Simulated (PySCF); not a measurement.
# U⁶⁴⁺, U⁶⁵⁺: ionisation energy in even-tempered 16s10p7d4f3g, part 2 of 2

Each state of uranium is computed at each level; their differences give the ionisation energy. How far do the methods differ?

PySCF 2.14.0; even-tempered 16s10p7d4f3g, the non-relativistic Hamiltonian (point nucleus). The scripts are equivalent inputs of a driver's runs. Earlier steps stand in the parts before.

## 3. U⁶⁵⁺

**UHF**

Input file input.py:

```python
from pyscf import gto, scf, dft, mp, cc
mol = gto.M(atom="U 0 0 0", charge=65, spin=1, symmetry="D2h",
            basis=gto.etbs([(0, 16, 19, 2.5), (1, 10, 25, 2.5), (2, 7, 25, 2.5), (3, 4, 100, 2.7), (4, 3, 150, 2.7)]))
mf = scf.UHF(mol)
mf.irrep_nelec = {'Ag': (5, 4), 'B1g': (1, 1), 'B2g': (1, 1), 'B3g': (1, 1), 'B1u': (2, 2), 'B2u': (2, 2), 'B3u': (2, 2)}
mf.kernel()
```

Output:

```text
damping factor = 0
level_shift factor = 0
DIIS = <class 'pyscf.scf.diis.CDIIS'>
diis_start_cycle = 1
diis_space = 10
diis_damp = 0
SCF conv_tol = 1e-09
SCF conv_tol_grad = None
number electrons alpha = 14  beta = 13
cycle= 1 E= -21831.872969771  delta_E= -0.00743  |g|= 0.0374  |ddm|= 0.00708
cycle= 2 E= -21831.8729739793  delta_E= -4.21e-06  |g|= 0.00105  |ddm|= 0.000204
cycle= 3 E= -21831.8729739832  delta_E= -3.89e-09  |g|= 1.14e-05  |ddm|= 7.96e-06
cycle= 4 E= -21831.8729739832  delta_E= -1.09e-11  |g|= 5.5e-07  |ddm|= 1.54e-07
converged SCF energy = -21831.8729739832  <S^2> = 0.75003412  2S+1 = 2.0000341
```

It used 11 s of CPU time after the integrals (shared host).

The occupied shells:

```tsv
shell	electrons	mean orbital energy (eV)	spread (eV)	rms radius (bohr)
1s α	1	-105351.3	0	0.0190
1s β	1	-105351.0	0	0.0190
2s α	1	-21820.3	0	0.0742
2s β	1	-21806.8	0	0.0742
2p α	3	-21248.0	12.258	0.0636
2p β	3	-21235.3	3.093	0.0636
3s α	1	-8330.5	0	0.177
3s β	1	-8318.9	0	0.177
3p α	3	-8066.4	13.426	0.169
3p β	3	-8050.8	4.985	0.169
3d α	5	-7602.1	19.602	0.146
3d β	4	-7591.0	14.736	0.146
```

⟨S²⟩ = 0.750, ⟨L²⟩ = 6.00.

Spin-orbit constants on these orbitals (cm⁻¹; bare nucleus, screened nucleus, mean field): 3d 620400, 552900, 546900. To first order in LS coupling the lowest level has J = 5/2 and lies 67.8 eV below the centre of the term.

A non-relativistic calculation at this Z misses sizeable relativistic shifts. Spin-orbit coupling, absent here, splits the open shell strongly.

**LDA**

Input file input.py:

```python
from pyscf import gto, scf, dft, mp, cc
mol = gto.M(atom="U 0 0 0", charge=65, spin=1, symmetry="D2h",
            basis=gto.etbs([(0, 16, 19, 2.5), (1, 10, 25, 2.5), (2, 7, 25, 2.5), (3, 4, 100, 2.7), (4, 3, 150, 2.7)]))
mf = dft.UKS(mol, xc="LDA,VWN")
mf.irrep_nelec = {'Ag': (5, 4), 'B1g': (1, 1), 'B2g': (1, 1), 'B3g': (1, 1), 'B1u': (2, 2), 'B2u': (2, 2), 'B3u': (2, 2)}
mf.kernel()
```

Output:

```text
damping factor = 0
level_shift factor = 0
DIIS = <class 'pyscf.scf.diis.CDIIS'>
diis_start_cycle = 1
diis_space = 10
diis_damp = 0
SCF conv_tol = 1e-09
SCF conv_tol_grad = None
number electrons alpha = 14  beta = 13
XC functionals = LDA,VWN
    P. A. M. Dirac.,  Math. Proc. Cambridge Philos. Soc. 26, 376 (1930)
    F. Bloch.,  Z. Phys. 57, 545 (1929)
    S. H. Vosko, L. Wilk, and M. Nusair.,  Can. J. Phys. 58, 1200 (1980)
cycle= 1 E= -21820.8687832228  delta_E= -0.0214  |g|= 0.0682  |ddm|= 0.0532
cycle= 2 E= -21820.8687926034  delta_E= -9.38e-06  |g|= 0.00596  |ddm|= 0.000735
cycle= 3 E= -21820.8687927206  delta_E= -1.17e-07  |g|= 0.000355  |ddm|= 7.05e-05
cycle= 4 E= -21820.8687927211  delta_E= -4.44e-10  |g|= 1.57e-06  |ddm|= 4.06e-06
converged SCF energy = -21820.8687927211  <S^2> = 0.75000451  2S+1 = 2.0000045
```

It used 1.6 s of CPU time after the integrals (shared host).

**PBE**

Input file input.py:

```python
from pyscf import gto, scf, dft, mp, cc
mol = gto.M(atom="U 0 0 0", charge=65, spin=1, symmetry="D2h",
            basis=gto.etbs([(0, 16, 19, 2.5), (1, 10, 25, 2.5), (2, 7, 25, 2.5), (3, 4, 100, 2.7), (4, 3, 150, 2.7)]))
mf = dft.UKS(mol, xc="PBE")
mf.irrep_nelec = {'Ag': (5, 4), 'B1g': (1, 1), 'B2g': (1, 1), 'B3g': (1, 1), 'B1u': (2, 2), 'B2u': (2, 2), 'B3u': (2, 2)}
mf.kernel()
```

Output:

```text
damping factor = 0
level_shift factor = 0
DIIS = <class 'pyscf.scf.diis.CDIIS'>
diis_start_cycle = 1
diis_space = 10
diis_damp = 0
SCF conv_tol = 1e-09
SCF conv_tol_grad = None
number electrons alpha = 14  beta = 13
XC functionals = PBE
    J. P. Perdew, K. Burke, and M. Ernzerhof.,  Phys. Rev. Lett. 77, 3865 (1996)
    J. P. Perdew, K. Burke, and M. Ernzerhof.,  Phys. Rev. Lett. 78, 1396 (1997)
    J. P. Perdew, K. Burke, and M. Ernzerhof.,  Phys. Rev. Lett. 77, 3865 (1996)
    J. P. Perdew, K. Burke, and M. Ernzerhof.,  Phys. Rev. Lett. 78, 1396 (1997)
cycle= 1 E= -21831.6720583483  delta_E= -0.0137  |g|= 0.0375  |ddm|= 0.0428
cycle= 2 E= -21831.6720616461  delta_E= -3.3e-06  |g|= 0.00178  |ddm|= 0.000395
cycle= 3 E= -21831.672061657  delta_E= -1.09e-08  |g|= 0.000156  |ddm|= 2.28e-05
cycle= 4 E= -21831.6720616571  delta_E= -6.55e-11  |g|= 1.45e-06  |ddm|= 1.82e-06
converged SCF energy = -21831.6720616571  <S^2> = 0.75000716  2S+1 = 2.0000072
```

It used 2.2 s of CPU time after the integrals (shared host).

**PBE0**

Input file input.py:

```python
from pyscf import gto, scf, dft, mp, cc
mol = gto.M(atom="U 0 0 0", charge=65, spin=1, symmetry="D2h",
            basis=gto.etbs([(0, 16, 19, 2.5), (1, 10, 25, 2.5), (2, 7, 25, 2.5), (3, 4, 100, 2.7), (4, 3, 150, 2.7)]))
mf = dft.UKS(mol, xc="PBE0")
mf.irrep_nelec = {'Ag': (5, 4), 'B1g': (1, 1), 'B2g': (1, 1), 'B3g': (1, 1), 'B1u': (2, 2), 'B2u': (2, 2), 'B3u': (2, 2)}
mf.kernel()
```

Output:

```text
damping factor = 0
level_shift factor = 0
DIIS = <class 'pyscf.scf.diis.CDIIS'>
diis_start_cycle = 1
diis_space = 10
diis_damp = 0
SCF conv_tol = 1e-09
SCF conv_tol_grad = None
number electrons alpha = 14  beta = 13
XC functionals = PBE0
    C. Adamo and V. Barone.,  J. Chem. Phys. 110, 6158 (1999)
    M. Ernzerhof and G. E. Scuseria.,  J. Chem. Phys. 110, 5029 (1999)
cycle= 1 E= -21832.1183138075  delta_E= -0.0096  |g|= 0.0319  |ddm|= 0.0312
cycle= 2 E= -21832.1183159618  delta_E= -2.15e-06  |g|= 0.00105  |ddm|= 0.000191
cycle= 3 E= -21832.1183159652  delta_E= -3.38e-09  |g|= 8.63e-05  |ddm|= 1.27e-05
cycle= 4 E= -21832.1183159652  delta_E= -1.09e-11  |g|= 2.91e-06  |ddm|= 9.82e-07
converged SCF energy = -21832.1183159652  <S^2> = 0.75001168  2S+1 = 2.0000117
```

It used 4.2 s of CPU time after the integrals (shared host).

**r2SCAN**

Input file input.py:

```python
from pyscf import gto, scf, dft, mp, cc
mol = gto.M(atom="U 0 0 0", charge=65, spin=1, symmetry="D2h",
            basis=gto.etbs([(0, 16, 19, 2.5), (1, 10, 25, 2.5), (2, 7, 25, 2.5), (3, 4, 100, 2.7), (4, 3, 150, 2.7)]))
mf = dft.UKS(mol, xc="R2SCAN")
mf.irrep_nelec = {'Ag': (5, 4), 'B1g': (1, 1), 'B2g': (1, 1), 'B3g': (1, 1), 'B1u': (2, 2), 'B2u': (2, 2), 'B3u': (2, 2)}
mf.kernel()
```

Output:

```text
damping factor = 0
level_shift factor = 0
DIIS = <class 'pyscf.scf.diis.CDIIS'>
diis_start_cycle = 1
diis_space = 10
diis_damp = 0
SCF conv_tol = 1e-09
SCF conv_tol_grad = None
number electrons alpha = 14  beta = 13
XC functionals = R2SCAN
    J. W. Furness, A. D. Kaplan, J. Ning, J. P. Perdew, and J. Sun.,  J. Phys. Chem. Lett. 11, 8208-8215 (2020)
    J. W. Furness, A. D. Kaplan, J. Ning, J. P. Perdew, and J. Sun.,  J. Phys. Chem. Lett. 11, 9248-9248 (2020)
    J. W. Furness, A. D. Kaplan, J. Ning, J. P. Perdew, and J. Sun.,  J. Phys. Chem. Lett. 11, 8208-8215 (2020)
    J. W. Furness, A. D. Kaplan, J. Ning, J. P. Perdew, and J. Sun.,  J. Phys. Chem. Lett. 11, 9248-9248 (2020)
cycle= 1 E= -21832.9514791094  delta_E= -0.00968  |g|= 0.0328  |ddm|= 0.0244
cycle= 2 E= -21832.9514813698  delta_E= -2.26e-06  |g|= 0.0011  |ddm|= 0.000184
cycle= 3 E= -21832.9514813737  delta_E= -3.84e-09  |g|= 9.49e-05  |ddm|= 1.27e-05
cycle= 4 E= -21832.9514813737  delta_E= -8.73e-11  |g|= 3.79e-06  |ddm|= 1.09e-06
converged SCF energy = -21832.9514813737  <S^2> = 0.75001693  2S+1 = 2.0000169
```

CPU time 5.9 s on a shared host, the integrals not counted.

**r2SCAN0**

Input file input.py:

```python
from pyscf import gto, scf, dft, mp, cc
mol = gto.M(atom="U 0 0 0", charge=65, spin=1, symmetry="D2h",
            basis=gto.etbs([(0, 16, 19, 2.5), (1, 10, 25, 2.5), (2, 7, 25, 2.5), (3, 4, 100, 2.7), (4, 3, 150, 2.7)]))
mf = dft.UKS(mol, xc="HYB_MGGA_XC_R2SCAN0")
mf.irrep_nelec = {'Ag': (5, 4), 'B1g': (1, 1), 'B2g': (1, 1), 'B3g': (1, 1), 'B1u': (2, 2), 'B2u': (2, 2), 'B3u': (2, 2)}
mf.kernel()
```

Output:

```text
damping factor = 0
level_shift factor = 0
DIIS = <class 'pyscf.scf.diis.CDIIS'>
diis_start_cycle = 1
diis_space = 10
diis_damp = 0
SCF conv_tol = 1e-09
SCF conv_tol_grad = None
number electrons alpha = 14  beta = 13
XC functionals = HYB_MGGA_XC_R2SCAN0
    M. Bursch, H. Neugebauer, S. Ehlert, and S. Grimme.,  J. Chem. Phys. 156, 134105 (2022)
cycle= 1 E= -21833.0793190482  delta_E= -0.00793  |g|= 0.0306  |ddm|= 0.0185
cycle= 2 E= -21833.0793210609  delta_E= -2.01e-06  |g|= 0.000755  |ddm|= 0.000178
cycle= 3 E= -21833.0793210625  delta_E= -1.55e-09  |g|= 5.47e-05  |ddm|= 8.62e-06
cycle= 4 E= -21833.0793210625  delta_E= -3.27e-11  |g|= 3.98e-06  |ddm|= 6.17e-07
converged SCF energy = -21833.0793210625  <S^2> = 0.75002016  2S+1 = 2.0000202
```

It used 7.8 s of CPU time after the integrals (shared host).

**B3LYP**

Input file input.py:

```python
from pyscf import gto, scf, dft, mp, cc
mol = gto.M(atom="U 0 0 0", charge=65, spin=1, symmetry="D2h",
            basis=gto.etbs([(0, 16, 19, 2.5), (1, 10, 25, 2.5), (2, 7, 25, 2.5), (3, 4, 100, 2.7), (4, 3, 150, 2.7)]))
mf = dft.UKS(mol, xc="B3LYP")
mf.irrep_nelec = {'Ag': (5, 4), 'B1g': (1, 1), 'B2g': (1, 1), 'B3g': (1, 1), 'B1u': (2, 2), 'B2u': (2, 2), 'B3u': (2, 2)}
mf.kernel()
```

Output:

```text
damping factor = 0
level_shift factor = 0
DIIS = <class 'pyscf.scf.diis.CDIIS'>
diis_start_cycle = 1
diis_space = 10
diis_damp = 0
SCF conv_tol = 1e-09
SCF conv_tol_grad = None
number electrons alpha = 14  beta = 13
XC functionals = B3LYP
    P. J. Stephens, F. J. Devlin, C. F. Chabalowski, and M. J. Frisch.,  J. Phys. Chem. 98, 11623 (1994)
cycle= 1 E= -21832.46297811  delta_E= -0.0112  |g|= 0.0325  |ddm|= 0.0351
cycle= 2 E= -21832.462980221  delta_E= -2.11e-06  |g|= 0.000787  |ddm|= 0.000214
cycle= 3 E= -21832.4629802222  delta_E= -1.18e-09  |g|= 6.88e-06  |ddm|= 4.63e-06
cycle= 4 E= -21832.4629802222  delta_E= -3.64e-12  |g|= 5.07e-07  |ddm|= 6.75e-08
converged SCF energy = -21832.4629802222  <S^2> = 0.75001031  2S+1 = 2.0000103
```

It used 4.2 s of CPU time after the integrals (shared host).

**MP2 (outer shells)**

Input file input.py:

```python
from pyscf import gto, scf, dft, mp, cc
mol = gto.M(atom="U 0 0 0", charge=65, spin=1, symmetry="D2h",
            basis=gto.etbs([(0, 16, 19, 2.5), (1, 10, 25, 2.5), (2, 7, 25, 2.5), (3, 4, 100, 2.7), (4, 3, 150, 2.7)]))
mf = scf.UHF(mol)
mf.irrep_nelec = {'Ag': (5, 4), 'B1g': (1, 1), 'B2g': (1, 1), 'B3g': (1, 1), 'B1u': (2, 2), 'B2u': (2, 2), 'B3u': (2, 2)}
mf.kernel()
mp.UMP2(mf, frozen=5).kernel()
```

The driver printed no log here.

It used 3 s of CPU time after the integrals (shared host).

With 17 electrons correlated, the MP2 correlation energy is -0.69363 hartree (-0.23407 same spin, -0.45956 opposite spin); the SCS form gives -0.62950. Largest pairs of shells: 3d-3d -0.3211, 3p-3d -0.2293, 3p-3p -0.0619, 3s-3d -0.0462, 3s-3p -0.0305.

Radial density 4πr²ρ of U⁶⁵⁺ at UHF:

```tsv
r (bohr)	density	spin density
0.000305	0.616	0.000
0.000512	1.68	0.000
0.000862	4.45	0.000
0.00145	11.3	0.000
0.00244	26.7	0.000
0.00410	55.7	0.000
0.00690	94.8	0.000
0.0116	118	0.002
0.0195	109	0.036
0.0328	132	0.390
0.0552	160	2.509
0.0929	123	7.301
0.156	119	5.935
0.263	15.7	0.593
0.442	0.102	0.003
```

## 4. How the shells move

Highest occupied Hartree-Fock shell of each state: U⁶⁴⁺ 3d at -7428.6 eV; U⁶⁵⁺ 3d β at -7591.0 eV.

## 5. The energy differences

Ionisation energy: U⁶⁴⁺ [Ar] 3d10 (1S) → U⁶⁵⁺ [Ar] 3d9 (2D).

```tsv
method	value (eV)	less the reference (eV)	CPU time, both states (s)
UHF	7424.5	-36.3	22
LDA	7419.6	-41.2	3.3
PBE	7418.9	-41.9	4.4
PBE0	7420.9	-39.9	8.4
r2SCAN	7421.6	-39.2	12
r2SCAN0	7422.9	-37.9	16
B3LYP	7420.6	-40.2	8.4
MP2 (outer shells)	7426.0	-34.8	28
SCS-MP2 (outer shells)	7425.8	-35.0	28
```

Reference: 7393 ± 24 eV (theoretical estimate listed by NIST; NIST Atomic Spectra Database, ionization energies). A first-order spin-orbit estimate (lowest level to lowest level, LS coupling) adds -67.802 eV; the last energy column includes it. The calculation is non-relativistic, so it cannot be held against the reference.

Times are CPU seconds on a shared host without the integrals; correlated rows include their Hartree-Fock run, whose time holds the symmetry-adapted start and any spin-orbit constants, while functionals begin from orbitals already made.

## 6. Summary of results

This closing draws on all 2 parts.

```
               quantity                                                          value
ionisation energy, U⁶⁴⁺  UHF 7424.5, MP2 (outer shells) 7426.0 eV; reference 7393 ± 24
```

What this shows: The methods span 7.107 eV, from PBE (7418.9) to MP2 (outer shells) (7426.0). The reference is uncertain or not like for like (spin-orbit coupling or other relativistic terms), so no ranking of close methods is drawn. The basis is finite, and no extrapolation was made.
